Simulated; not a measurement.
**C2H7FSn: one molecule under many settings**

Aim: run C2H7FSn under a spread of inputs, and see what each costs and gives.

Program: an electronic-structure code, Gaussian basis. Level of theory: the settings change from run to run. These are calculated values, not measurements.

## (1) The geometry

The structure was relaxed beforehand with PBE0-D4 in a triple-zeta def2 set. Sn takes a core potential in def2 sets; no spin-orbit term is included.

SMILES `C[CH2][SnH2][F]`, 11 atoms, charge 0, spin multiplicity 1.

Atoms are counted from 1 here; the program's logs count them from 0.

Bond lengths: C1–C2 1.522 Å, C1–H5 1.093 Å, C1–H6 1.094 Å, C1–H7 1.092 Å, C2–Sn3 2.136 Å, C2–H8 1.093 Å, C2–H9 1.093 Å, Sn3–F4 1.935 Å, Sn3–H10 1.708 Å, Sn3–H11 1.707 Å. Angles: C2–C1–H5 111.8°, C2–C1–H6 111.0°, C2–C1–H7 111.4°, H5–C1–H6 107.3°, H5–C1–H7 107.5°, H6–C1–H7 107.6°, C1–C2–Sn3 112.3°, C1–C2–H8 111.6°, C1–C2–H9 111.3°, Sn3–C2–H8 107.9°, Sn3–C2–H9 106.5°, H8–C2–H9 106.9°, C2–Sn3–F4 103.2°, C2–Sn3–H10 114.5°, C2–Sn3–H11 116.1°, F4–Sn3–H10 103.9°, F4–Sn3–H11 104.4°, H10–Sn3–H11 112.8°.

## (2) wB97X/STO-3G

File in.yaml:

```yaml
crystal:
  periodic: [false, false, false]
  atoms:
    - {symbol: C, position_ang: [-0.627339, 1.324518, 0.231194]}
    - {symbol: C, position_ang: [-0.284869, -0.048643, 0.792444]}
    - {symbol: Sn, position_ang: [0.869743, -1.217299, -0.573085]}
    - {symbol: F, position_ang: [-0.206745, -1.207096, -2.180697]}
    - {symbol: H, position_ang: [0.269537, 1.919495, 0.040589]}
    - {symbol: H, position_ang: [-1.250644, 1.889620, 0.930058]}
    - {symbol: H, position_ang: [-1.174557, 1.245524, -0.710483]}
    - {symbol: H, position_ang: [0.277122, 0.028141, 1.727293]}
    - {symbol: H, position_ang: [-1.187134, -0.625168, 1.009805]}
    - {symbol: H, position_ang: [2.339729, -0.494072, -1.057817]}
    - {symbol: H, position_ang: [1.040656, -2.871921, -0.188703]}
basis:
  gaussian: {orbitals: STO-3G}
hamiltonian: {xc: {name: wB97X}}
output: {forces: true}
```

On the command line:

```console
> dft run in.yaml --threads 4 --pin off --events-out ev --progress --plain --max-ram 10444MiB
```

What it wrote:

```text
Functional definition: wB97X
  name "wB97X"
  cite "Chai & Head-Gordon, J. Chem. Phys. 128, 084106 (2008) doi:10.1063/1.2834918"
  cite "Becke, J. Chem. Phys. 107, 8554 (1997) doi:10.1063/1.475007"
  parameter omega = 0.3/bohr
  parameter cx = 0.157706
  parameter cx1 = 0.726479
  parameter cx2 = 1.04760
  parameter cx3 = -5.70635
  parameter cx4 = 13.2794
  parameter css1 = -4.33879
  parameter css2 = 18.2308
  parameter css3 = -31.7430
  parameter css4 = 17.2901
  parameter cos1 = 2.37031
  parameter cos2 = -11.3995
  parameter cos3 = 6.58405
  parameter cos4 = -3.78132
  # The coefficients of nought are those of the uniform gas.
  exchange = spin_sum(e_x_unif_sr(omega)*poly(b97_u_x, 1 - cx, cx1, cx2, cx3, cx4)) + cx*exact_x_sr(omega)
      + exact_x_lr(omega)
  correlation = spin_sum(e_c_pw_same_spin*poly(b97_u_same, 1, css1, css2, css3, css4))
      + integral(e_c_pw_opposite_spin*poly(b97_u_opposite, 1, cos1, cos2, cos3, cos4))
675 factors; integrals over basis functions are off by at most 3.8e-5 eV
177 factors; integrals over basis functions are off by at most 1.4e-6 eV
mean field evaluation 1: about -167167.5645 eV, gradient 1.7e1 eV
mean field evaluation 2: about -167168.7907 eV, gradient 1.2e1 eV
mean field evaluation 4: about -167169.3027 eV, gradient 3.7e-1 eV
mean field evaluation 8: about -167169.1782 eV, gradient 2.8e-3 eV
mean field -167169.17816604 eV, -6143.3539862633 hartree, gradient 1.3e-5 eV, S^2 0.000000; 0 other end points of the search recorded, 0 dependent functions left out
the calculation of the forces begins
reference -167169.17814554 eV, -6143.3539855098 hartree; 39, 39 occupied and 10, 10 virtual orbitals, 675 factors
Total energy: -167169.17814554 eV, -6143.3539855098 hartree
Atom 0 at    -0.627339     1.324518     0.231194 Å, force    -0.241794     0.568175     0.081682 eV/Å
Atom 1 at    -0.284869    -0.048643     0.792444 Å, force     1.143012    -1.549471    -0.358468 eV/Å
Atom 2 at     0.869743    -1.217299    -0.573085 Å, force     0.463516    -0.459651    -0.828421 eV/Å
Atom 3 at    -0.206745    -1.207096    -2.180697 Å, force     0.178349    -0.005330     0.293306 eV/Å
Atom 4 at     0.269537     1.919495     0.040589 Å, force     0.209205     0.093280    -0.022071 eV/Å
Atom 5 at    -1.250644     1.889620     0.930058 Å, force    -0.158825     0.175459     0.113606 eV/Å
Atom 6 at    -1.174557     1.245524    -0.710483 Å, force    -0.155603    -0.035302    -0.226989 eV/Å
Atom 7 at     0.277122     0.028141     1.727293 Å, force    -0.161463     0.284584     0.221999 eV/Å
Atom 8 at    -1.187134    -0.625168     1.009805 Å, force    -0.274966     0.188344     0.152947 eV/Å
Atom 9 at     2.339729    -0.494072    -1.057817 Å, force    -0.964298    -0.505001     0.595200 eV/Å
Atom 10 at     1.040656    -2.871921    -0.188703 Å, force    -0.037134     1.244913    -0.022791 eV/Å
Dipole moment:     0.143510    -0.019434     0.244990 e Å
```

Wall time 2 s (4 threads of Arm Neoverse V1, shared host).

Largest force 1.959 eV/Å, dipole 1.37 D.

## (3) wB97X-V/STO-3G

This run has a point charge of 0.50 e beside it.

Edit in.yaml of step 2 so:

```diff
@@ -15,4 +15,4 @@
 basis:
-  gaussian: {orbitals: STO-3G}
-hamiltonian: {xc: {name: wB97X}}
+  gaussian: {orbitals: STO-3G, point_charges: [{charge: 0.50, position_ang: [6.338, 0.380, 0.838]}]}
+hamiltonian: {xc: {name: wB97X-V}}
 output: {forces: true}
```

Same command.

What it wrote:

```text
Functional definition: wB97X-V
  name "wB97X-V"
  cite "Mardirossian & Head-Gordon, Phys. Chem. Chem. Phys. 16, 9904 (2014) doi:10.1039/C3CP54374A"
  cite "Becke, J. Chem. Phys. 107, 8554 (1997) doi:10.1063/1.475007"
  cite "Vydrov & Van Voorhis, J. Chem. Phys. 133, 244103 (2010) doi:10.1063/1.3521275"
  parameter omega = 0.3/bohr
  parameter cx = 0.167
  parameter cx1 = 0.603
  parameter cx2 = 1.194
  parameter css0 = 0.556
  parameter css1 = -0.257
  parameter cos0 = 1.219
  parameter cos1 = -1.850
  parameter b = 6.0
  parameter c = 0.01
  exchange = spin_sum(e_x_unif_sr(omega)*poly(b97_u_x, 1 - cx, cx1, cx2)) + cx*exact_x_sr(omega) + exact_x_lr(omega)
  correlation = spin_sum(e_c_pw_same_spin*poly(b97_u_same, css0, css1))
      + integral(e_c_pw_opposite_spin*poly(b97_u_opposite, cos0, cos1)) + vv10(b, c)
675 factors; integrals over basis functions are off by at most 3.8e-5 eV
177 factors; integrals over basis functions are off by at most 1.4e-6 eV
mean field evaluation 1: about -167155.0505 eV, gradient 1.7e1 eV
mean field evaluation 2: about -167156.2803 eV, gradient 1.2e1 eV
mean field evaluation 4: about -167156.8056 eV, gradient 3.7e-1 eV
mean field evaluation 8: about -167156.6830 eV, gradient 3.9e-3 eV
mean field -167156.68299821 eV, -6142.8947973151 hartree, gradient 1.6e-5 eV, S^2 0.000000; 0 other end points of the search recorded, 0 dependent functions left out
the calculation of the forces begins
reference -167156.68299700 eV, -6142.8947972706 hartree; 39, 39 occupied and 10, 10 virtual orbitals, 675 factors
Total energy: -167156.68299700 eV, -6142.8947972706 hartree
Atom 0 at    -0.627339     1.324518     0.231194 Å, force    -0.243225     0.606185     0.053081 eV/Å
Atom 1 at    -0.284869    -0.048643     0.792444 Å, force     1.212052    -1.574535    -0.334955 eV/Å
Atom 2 at     0.869743    -1.217299    -0.573085 Å, force     0.278811    -0.517633    -0.880272 eV/Å
Atom 3 at    -0.206745    -1.207096    -2.180697 Å, force     0.200501     0.015390     0.282927 eV/Å
Atom 4 at     0.269537     1.919495     0.040589 Å, force     0.241477     0.124584    -0.033944 eV/Å
Atom 5 at    -1.250644     1.889620     0.930058 Å, force    -0.181118     0.190542     0.138242 eV/Å
Atom 6 at    -1.174557     1.245524    -0.710483 Å, force    -0.175800    -0.041746    -0.261468 eV/Å
Atom 7 at     0.277122     0.028141     1.727293 Å, force    -0.153699     0.290232     0.277850 eV/Å
Atom 8 at    -1.187134    -0.625168     1.009805 Å, force    -0.296971     0.153919     0.149198 eV/Å
Atom 9 at     2.339729    -0.494072    -1.057817 Å, force    -0.906913    -0.495931     0.627518 eV/Å
Atom 10 at     1.040656    -2.871921    -0.188703 Å, force     0.018699     1.244931    -0.010032 eV/Å
Dipole moment:     0.093450    -0.027452     0.234603 e Å
```

Wall time 3.1 s (4 threads of Arm Neoverse V1, shared host).

Largest force 2.015 eV/Å, dipole 1.22 D.

## (4) CCSD/STO-3G

Set apart from the defaults: charge -1, multiplicity 2, the search for lower states set to off.

Edit in.yaml of step 3 so:

```diff
@@ -15,4 +15,7 @@
 basis:
-  gaussian: {orbitals: STO-3G, point_charges: [{charge: 0.50, position_ang: [6.338, 0.380, 0.838]}]}
-hamiltonian: {xc: {name: wB97X-V}}
-output: {forces: true}
+  gaussian: {orbitals: STO-3G}
+total_charge: -1
+magnetization: {spin_polarized: true, initial_magnetization: 1}
+hamiltonian: {xc: {name: HF}}
+correlation: {method: ccsd}
+scf: {lower_state_search: off}
```

The command is unchanged.

What it wrote:

```text
Functional definition: HF
  name "HF"
  cite "Fock, Z. Phys. 61, 126 (1930) doi:10.1007/BF01340294"
  parent pbe
  exchange = exact_x
  correlation = 0
these checks for a lower state are left out or cut short: stability, starts, cluster_reference, orbital_swaps, neighbouring_geometries, increment
675 factors; integrals over basis functions are off by at most 3.8e-5 eV
mean field evaluation 1: about -167072.5339 eV, gradient 1.3e1 eV
mean field evaluation 2: about -167072.7185 eV, gradient 1.3e1 eV
mean field evaluation 4: about -167074.6684 eV, gradient 1.6e0 eV
mean field evaluation 8: about -167074.7766 eV, gradient 1.4e-1 eV
mean field -167074.77696188 eV, -6139.8848059977 hartree, gradient 4.0e-6 eV, S^2 0.766071; 0 other end points of the search recorded, 0 dependent functions left out
21 core orbitals not correlated: weight in the atoms' cores, before any rotation towards them, 1.000 or more for the frozen orbitals, at most 0.000 for the correlated occupied ones
reference -167074.77696188 eV, -6139.8848059977 hartree; 19, 18 occupied and 9, 10 virtual orbitals, 675 factors
second order -4.01167938 eV of doubles, -0.00000000 eV of singles
cycle   1  -4.90679292 eV  change   -9.0e-1 eV  update   8.6e-2
cycle   2  -5.37118579 eV  change   -4.6e-1 eV  update   3.6e-2
cycle   3  -5.44344244 eV  change   -7.2e-2 eV  update   1.5e-2
cycle   4  -5.44915774 eV  change   -5.7e-3 eV  update   9.7e-3
cycle   5  -5.45304658 eV  change   -3.9e-3 eV  update   6.7e-3
cycle   6  -5.45516369 eV  change   -2.1e-3 eV  update   4.1e-3
cycle   7  -5.45506950 eV  change    9.4e-5 eV  update   2.4e-3
cycle   8  -5.45595982 eV  change   -8.9e-4 eV  update   1.4e-3
cycle   9  -5.45662009 eV  change   -6.6e-4 eV  update   8.2e-4
cycle  10  -5.45659710 eV  change    2.3e-5 eV  update   4.0e-4
cycle  11  -5.45662372 eV  change   -2.7e-5 eV  update   1.8e-4
cycle  12  -5.45655889 eV  change    6.5e-5 eV  update   7.3e-5
cycle  13  -5.45658504 eV  change   -2.6e-5 eV  update   2.9e-5
Total energy: -167080.23354692 eV, -6140.0853317995 hartree
Checks for a lower state left out: stability, starts, cluster_reference, orbital_swaps, neighbouring_geometries, increment
```

It took 0.7 s on 4 threads of Arm Neoverse V1, shared host.

⟨S²⟩ 0.766, T1 0.015.

## (5) B2PLYP/def2-SVPD

Options: coordinates scaled by 0.92.

File in.yaml:

```yaml
crystal:
  periodic: [false, false, false]
  atoms:
    - {symbol: C, position_ang: [-0.577152, 1.218557, 0.212698]}
    - {symbol: C, position_ang: [-0.262080, -0.044752, 0.729048]}
    - {symbol: Sn, position_ang: [0.800164, -1.119915, -0.527238]}
    - {symbol: F, position_ang: [-0.190206, -1.110528, -2.006241]}
    - {symbol: H, position_ang: [0.247974, 1.765936, 0.037342]}
    - {symbol: H, position_ang: [-1.150593, 1.738450, 0.855653]}
    - {symbol: H, position_ang: [-1.080592, 1.145882, -0.653644]}
    - {symbol: H, position_ang: [0.254952, 0.025890, 1.589110]}
    - {symbol: H, position_ang: [-1.092163, -0.575155, 0.929021]}
    - {symbol: H, position_ang: [2.152551, -0.454546, -0.973191]}
    - {symbol: H, position_ang: [0.957404, -2.642167, -0.173607]}
basis:
  gaussian: {orbitals: def2-SVPD}
hamiltonian: {xc: {name: B2PLYP}}
```

Launched as before.

What it wrote:

```text
Functional definition: B2PLYP
  name "B2PLYP"
  cite "Grimme, J. Chem. Phys. 124, 034108 (2006) doi:10.1063/1.2148954"
  cite "Becke, Phys. Rev. A 38, 3098 (1988) doi:10.1103/PhysRevA.38.3098"
  cite "Lee, Yang & Parr, Phys. Rev. B 37, 785 (1988) doi:10.1103/PhysRevB.37.785"
  parameter a = 0.53
  parameter c = 0.27
  exchange = (1 - a)*b88_x + a*exact_x
  correlation = (1 - c)*lyp_c + c*(mp2_os + mp2_ss)
1604 factors; integrals over basis functions are off by at most 9.6e-4 eV
mean field evaluation 1: about -10706.9812 eV, gradient 5.5e1 eV
mean field evaluation 2: about -10707.1092 eV, gradient 5.5e1 eV
mean field evaluation 4: about -10713.3483 eV, gradient 5.3e0 eV
mean field evaluation 8: about -10713.4023 eV, gradient 4.2e-1 eV
mean field evaluation 16: about -10713.4026 eV, gradient 5.3e-5 eV
mean field -10713.40264946 eV, -393.7102855625 hartree, gradient 9.5e-6 eV, S^2 0.000000; 0 other end points of the search recorded, 0 dependent functions left out
7 core orbitals not correlated: weight in the atoms' cores, before any rotation towards them, 1.000 or more for the frozen orbitals, at most 0.000 for the correlated occupied ones
reference -10713.40282228 eV, -393.7102919135 hartree; 18, 18 occupied and 126, 126 virtual orbitals, 1604 factors
second order -20.69894883 eV of doubles, -0.00000000 eV of singles
Total energy: -10718.99153846 eV, -393.9156734450 hartree
```

Run time: 3.3 s. Hardware: 4 threads of Arm Neoverse V1, shared host.

(Part 1 of 2 ends here.)
